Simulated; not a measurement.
# Gd (Fm-3m): seeking the equilibrium cell

Where does the pressure of Gd (Fm-3m) vanish? The run doesn't test whether this is the element's stable form.

Computed with an electronic-structure code (DFT r²SCAN, scalar-relativistic, plane waves, PAW, unless a step's input says otherwise).

**1. The structure to begin with**

Symmetry: Fm-3m, No. 225, cubic system. The conventional cell has a = 5.172 Å, b = 5.172 Å, c = 5.172 Å, α = 90.00°, β = 90.00°, γ = 90.00°. Gd (site symmetry m-3m) has 12 Gd at 3.66 Å as nearest neighbours.

Coordinates:

```
CELL_PARAMETERS angstrom
0.00000 2.58582 2.58582
2.58582 0.00000 2.58582
2.58582 2.58582 0.00000
ATOMIC_POSITIONS crystal
Gd 0.00000 0.00000 0.00000
```

The moments start at Gd 7.00 μB.

**2. First run, at the start cell**

Contents of input.yaml:

```yaml
crystal:
  lattice:
    - [0.0, 2.5858190855, 2.5858190855]
    - [2.5858190855, 0.0, 2.5858190855]
    - [2.5858190855, 2.5858190855, 0.0]
  atoms:
    - { symbol: Gd, position: [0.0, 0.0, 0.0], spin: 7.0 }
basis:
  ecutwfc: 420
  ecutrho_ratio: 4
kpoints:
  mp_grid: { grid: [6, 6, 6] }
hamiltonian:
  xc: pbe
scf:
  occupations: { method: gaussian, width: 0.05 }
output:
  forces: true
  stress: true
  eigenvalues: true
  populations: true
magnetization:
  spin_polarized: true
```

Run with:

```sh
$ dft run input.yaml --threads 2 --pin off --max-ram 5120MiB --backend cpu --events-out ev --progress --plain --runs-dir out
```

Standard output, shortened:

```text
Warning: RAYON_NUM_THREADS=2 ignored (pool sized by the plan → 2); use --threads N
Gd: projections on atomic orbitals take those of the free atom [Kr 4d10] 4f7 5s2 5p6 5d1 6s2, of charge +0.00 (hamiltonian.pseudopotentials.projection_atoms); the dataset's partial waves leave at most 2.5e-4 of an orbital's norm unspanned inside its sphere
[...]
Pseudopotentials: kind: paw
Pseudopotential: Gd, paw, valence charge 18, recommended cutoff 420 eV (normal), Gd.paw
Functional definition: PBE
[...]
Crystal: 1 atoms, lattice volume = 34.580 Å³
Basis set: ecut = 420 eV, 645 PW (Γ), exchange–correlation on 50×50×50 points (8 copies of the dense FFT grid, shifted against one another)
Bands: 17, of which v1, the nominal top of the filled ones, is band 9 counted from 1 (8 counted from 0)
Symmetry: 48 space group operations
Space group: Fm-3m (ITA 225), of the structure as read, at distance tolerance 3.3e-5 Å
Magnetic group: BNS 225.116 (UNI 1618), of the structure as read, at distance tolerance 3.3e-5 Å
k-points: 16 of 216
[...]
Starting moments: Σ|m| = 7 μB on 1 of 1 site
[...]
SCF iter   1: F=—  HF=-9331.956564 eV  |F-HF|=—  |Δ(HF+E_count)|=         —  Δρ=2.66e-2 (↑8.52e-3 ↓2.66e-2)  dr2=1.42e-1  dr2_m=9.16e-2  M=7.113 μB ∫|m|=7.113 μB  β_m=0.30  ethr=8.10e-4  ⟨swp⟩=1.0  Hψ=3138  notcnv=0
[...]
spin=Collinear: Kerker preconditioning applied to the charge; magnetization (m = ρ↑ − ρ↓) channel mixes plain (no charge-response kernel on spin).
[...]
SCF iter  10: F=-9332.167293 eV  HF=-9332.167293 eV  |F-HF|=2.76e-8  |Δ(HF+E_count)|=   1.74e-7  Δρ=1.01e-5 (↑1.61e-6 ↓1.01e-5)  dr2=3.52e-8  dr2_m=8.26e-9  M=7.425 μB ∫|m|=7.425 μB  ethr=4.79e-11  ⟨swp⟩=3.5  Hψ=2008  notcnv=0
[...]
SCF converged after 10 iterations
Magnetization: 7.4253 μB (12.7127 up, 5.2873 down)
Absolute magnetization: 7.4253 μB (∫|ρ↑−ρ↓|, with the PAW one-centre terms)
Spin contamination: 0.0067 ħ² per cell (⟨S²⟩ above its minimum at these occupations)
Per-site moments (μB) at R_I (Å): [(7.228452339513082, 1.5084714234798837)]
Free energy (F): -9332.167293 eV
[...]
E sigma→0 (E₀):  -9332.166608 eV
Entropy (-TS):   -0.001370 eV (-1.370 meV/atom)
Fermi energy:    11.704098 eV
[...]
--- Forces (eV/Å), atoms counted from 1 ---
  atom   1  Gd     0.00000000    -0.00000000     0.00000000
[...]
--- Stress (GPa, compression-positive) ---
       -1.568840       0.000000       0.000000
        0.000000      -1.568840       0.000000
        0.000000       0.000000      -1.568840
  P = ⅓ Tr σ = -1.5688 GPa (-15.688 kbar)
--- Band table (eV; the first three rows and the last of 32) ---
  k-point 0 ↑: bands = ["-33.6199", "-10.7279", "-10.7279", "-10.7279", "6.7179", "6.8280", "6.9038", "6.9038", "6.9038", "6.9928", "6.9928", "6.9928", "12.9960", "12.9960", "12.9960", "15.1366", "15.1366"]
[...]
--- Löwdin populations: 1 site ---
  site symbol       q [e]    m [muB]
     0     Gd     17.9573     7.4095
  spilling = 0.002370 (of n_electrons = 18.000000)
```

Wall time 2.1 s (2 threads of Arm Neoverse V1, shared host); peak memory 0.33 GiB.

Read off: volume 34.580 Å³/atom, pressure -1.57 GPa, metallic, moments in the atoms' spheres Gd 7.23 μB.

**3. Volume adjusted, run 2**

Contents of input.yaml:

```yaml
crystal:
  lattice:
    - [0.0, 2.5767725029, 2.5767725029]
    - [2.5767725029, 0.0, 2.5767725029]
    - [2.5767725029, 2.5767725029, 0.0]
  atoms:
    - { symbol: Gd, position: [0.0, 0.0, 0.0], spin: 7.95 }
basis:
  ecutwfc: 420
  ecutrho_ratio: 4
kpoints:
  mp_grid: { grid: [6, 6, 6] }
hamiltonian:
  xc: pbe
scf:
  occupations: { method: gaussian, width: 0.05 }
output:
  forces: true
  stress: true
  eigenvalues: true
  populations: true
magnetization:
  spin_polarized: true
```

Run with:

```sh
$ dft run input.yaml --threads 2 --pin off --max-ram 5120MiB --backend cpu --events-out ev --progress --plain --runs-dir out
```

Standard output, shortened:

```text
Warning: where an SCF of this run starts from atoms to list the orders of its open shells, Gd (site 0, from 0) starts with 6.64 μB on its 4f shell and 0.64 μB on its 5d shell, in the place of the 7.95 μB that the deck gives it: its open shells can hold no more by Hund's first rule. To [...]
Warning: RAYON_NUM_THREADS=2 ignored (pool sized by the plan → 2); use --threads N
Gd: projections on atomic orbitals take those of the free atom [Kr 4d10] 4f7 5s2 5p6 5d1 6s2, of charge +0.00 (hamiltonian.pseudopotentials.projection_atoms); the dataset's partial waves leave at most 2.5e-4 of an orbital's norm unspanned inside its sphere
[...]
[... 3 set-up lines as earlier in the session ...]
[...]
Crystal: 1 atoms, lattice volume = 34.218 Å³
Basis set: ecut = 420 eV, 645 PW (Γ), exchange–correlation on 50×50×50 points (8 copies of the dense FFT grid, shifted against one another)
[...]
SCF converged after 11 iterations
Magnetization: 7.4192 μB (12.7096 up, 5.2904 down)
Absolute magnetization: 7.4192 μB (∫|ρ↑−ρ↓|, with the PAW one-centre terms)
Spin contamination: 0.0067 ħ² per cell (⟨S²⟩ above its minimum at these occupations)
Per-site moments (μB) at R_I (Å): [(7.224902930081744, 1.5031939810598889)]
Free energy (F): -9332.170546 eV
[...]
E sigma→0 (E₀):  -9332.169954 eV
Entropy (-TS):   -0.001184 eV (-1.184 meV/atom)
Fermi energy:    11.843834 eV
[...]
--- Forces (eV/Å), atoms counted from 1 ---
  atom   1  Gd     0.00000000     0.00000000     0.00000000
[...]
--- Stress (GPa, compression-positive) ---
       -1.284808       0.000000       0.000000
        0.000000      -1.284808      -0.000000
        0.000000      -0.000000      -1.284808
  P = ⅓ Tr σ = -1.2848 GPa (-12.848 kbar)
--- Band table (eV; the first three rows and the last of 32) ---
  k-point 0 ↑: bands = ["-33.4606", "-10.5594", "-10.5594", "-10.5594", "6.8460", "6.9804", "7.0585", "7.0585", "7.0585", "7.1505", "7.1505", "7.1505", "13.1479", "13.1479", "13.1479", "15.3142", "15.3142"]
[...]
--- Löwdin populations: 1 site ---
  site symbol       q [e]    m [muB]
     0     Gd     17.9589     7.4045
  spilling = 0.002282 (of n_electrons = 18.000000)
```

It took 2.1 s on 2 threads of Arm Neoverse V1, shared host; peak memory 0.33 GiB.

This gives: volume 34.218 Å³/atom, pressure -1.28 GPa, metallic, moments in the atoms' spheres Gd 7.22 μB.

**4. Volume adjusted, run 3**

Edit input.yaml of step 3 so:

```diff
@@ -2,5 +2,5 @@
   lattice:
-    - [0.0, 2.5767725029, 2.5767725029]
-    - [2.5767725029, 0.0, 2.5767725029]
-    - [2.5767725029, 2.5767725029, 0.0]
+    - [0.0, 2.5407942888, 2.5407942888]
+    - [2.5407942888, 0.0, 2.5407942888]
+    - [2.5407942888, 2.5407942888, 0.0]
   atoms:
```

Run with:

```sh
$ dft run input.yaml --threads 2 --pin off --max-ram 5120MiB --backend cpu --events-out ev --progress --plain --runs-dir out
```

Standard output, shortened:

```text
Warning: where an SCF of this run starts from atoms to list the orders of its open shells, Gd (site 0, from 0) starts with 6.64 μB on its 4f shell and 0.64 μB on its 5d shell, in the place of the 7.95 μB that the deck gives it: its open shells can hold no more by Hund's first rule. To [...]
Warning: RAYON_NUM_THREADS=2 ignored (pool sized by the plan → 2); use --threads N
Gd: projections on atomic orbitals take those of the free atom [Kr 4d10] 4f7 5s2 5p6 5d1 6s2, of charge +0.00 (hamiltonian.pseudopotentials.projection_atoms); the dataset's partial waves leave at most 2.5e-4 of an orbital's norm unspanned inside its sphere
[...]
[... 3 set-up lines as earlier in the session ...]
[...]
Crystal: 1 atoms, lattice volume = 32.805 Å³
Basis set: ecut = 420 eV, 645 PW (Γ), exchange–correlation on 50×50×50 points (8 copies of the dense FFT grid, shifted against one another)
[...]
SCF converged after 10 iterations
Magnetization: 7.3955 μB (12.6978 up, 5.3022 down)
Absolute magnetization: 7.3955 μB (∫|ρ↑−ρ↓|, with the PAW one-centre terms)
Spin contamination: 0.0066 ħ² per cell (⟨S²⟩ above its minimum at these occupations)
Per-site moments (μB) at R_I (Å): [(7.211189347587671, 1.4822056187486883)]
Free energy (F): -9332.176304 eV
[...]
E sigma→0 (E₀):  -9332.175547 eV
Entropy (-TS):   -0.001513 eV (-1.513 meV/atom)
Fermi energy:    12.415006 eV
[...]
--- Forces (eV/Å), atoms counted from 1 ---
  atom   1  Gd     0.00000000    -0.00000000     0.00000000
[...]
--- Stress (GPa, compression-positive) ---
        0.002235      -0.000000      -0.000000
        0.000000       0.002235      -0.000000
        0.000000      -0.000000       0.002235
  P = ⅓ Tr σ = 0.0022 GPa (0.022 kbar)
--- Band table (eV; the first three rows and the last of 32) ---
  k-point 0 ↑: bands = ["-32.8095", "-9.8680", "-9.8680", "-9.8680", "7.3765", "7.6065", "7.6938", "7.6938", "7.6938", "7.7983", "7.7983", "7.7983", "13.7689", "13.7689", "13.7689", "16.0434", "16.0434"]
[...]
--- Löwdin populations: 1 site ---
  site symbol       q [e]    m [muB]
     0     Gd     17.9650     7.3849
  spilling = 0.001944 (of n_electrons = 18.000000)
```

Run time: 1.5 s. Hardware: 2 threads of Arm Neoverse V1, shared host; peak memory 0.32 GiB.

Read off: volume 32.805 Å³/atom, pressure 0.00 GPa, metallic, moments in the atoms' spheres Gd 7.21 μB.

**5. Another level, run 4**

Edit input.yaml of step 4 so:

```diff
@@ -6,10 +6,10 @@
   atoms:
-    - { symbol: Gd, position: [0.0, 0.0, 0.0], spin: 7.95 }
+    - { symbol: Gd, position: [0.0, 0.0, 0.0], spin: 7.0 }
 basis:
-  ecutwfc: 420
+  ecutwfc: 500
   ecutrho_ratio: 4
 kpoints:
-  mp_grid: { grid: [6, 6, 6] }
+  mp_grid: { grid: [16, 16, 16] }
 hamiltonian:
-  xc: pbe
+  xc: r2scan
 scf:
```

Run with:

```sh
$ dft run input.yaml --threads 2 --pin off --max-ram 5120MiB --backend cpu --events-out ev --progress --plain --runs-dir out
```

Standard output, shortened:

```text
Warning: RAYON_NUM_THREADS=2 ignored (pool sized by the plan → 2); use --threads N
Gd: projections on atomic orbitals take those of the free atom [Kr 4d10] 4f7 5s2 5p6 5d1 6s2, of charge +0.00 (hamiltonian.pseudopotentials.projection_atoms); the dataset's partial waves leave at most 2.5e-4 of an orbital's norm unspanned inside its sphere
[...]
[... 1 set-up line as earlier in the session ...]
Pseudopotential: Gd, paw, valence charge 18, recommended cutoff 500 eV (meta_gga), Gd.paw
Functional definition: r2SCAN
[...]
Crystal: 1 atoms, lattice volume = 32.805 Å³
Basis set: ecut = 500 eV, 869 PW (Γ), exchange–correlation on 108×108×108 points (64 copies of the dense FFT grid, shifted against one another)
Bands: 17, of which v1, the nominal top of the filled ones, is band 9 counted from 1 (8 counted from 0)
[... 1 set-up line as earlier in the session ...]
Space group: Fm-3m (ITA 225), of the structure as read, at distance tolerance 3.2e-5 Å
[...]
Spin contamination: 0.0276 ħ² per cell (⟨S²⟩ above its minimum at these occupations)
Per-site moments (μB) at R_I (Å): [(7.662265433646077, 1.4822056187486883)]
Free energy (F): -9346.160494 eV
[...]
E sigma→0 (E₀):  -9346.159896 eV
Entropy (-TS):   -0.001195 eV (-1.195 meV/atom)
Fermi energy:    12.424437 eV
[...]
--- Forces (eV/Å), atoms counted from 1 ---
  atom   1  Gd     0.00000000    -0.00000000    -0.00000000
[...]
--- Stress (GPa, compression-positive) ---
        2.003717       0.000000       0.000000
       -0.000000       2.003717       0.000000
       -0.000000      -0.000000       2.003717
  P = ⅓ Tr σ = 2.0037 GPa (20.037 kbar)
--- Band table (eV; the first three rows and the last of 290) ---
  k-point 0 ↑: bands = ["-34.7395", "-11.1202", "-11.1202", "-11.1202", "6.7100", "6.7562", "6.8315", "6.8315", "6.8315", "6.9272", "6.9272", "6.9272", "13.5802", "13.5802", "13.5802", "16.1554", "16.1554"]
[...]
--- Löwdin populations: 1 site ---
  site symbol       q [e]    m [muB]
     0     Gd     17.9371     8.0299
  spilling = 0.003494 (of n_electrons = 18.000000)
```

Wall time 19 s (2 threads of Arm Neoverse V1, shared host); peak memory 0.56 GiB.

Result: volume 32.805 Å³/atom, pressure 2.00 GPa, a metal on this mesh, moments in the atoms' spheres Gd 7.66 μB.

[end of part 1 of 2]
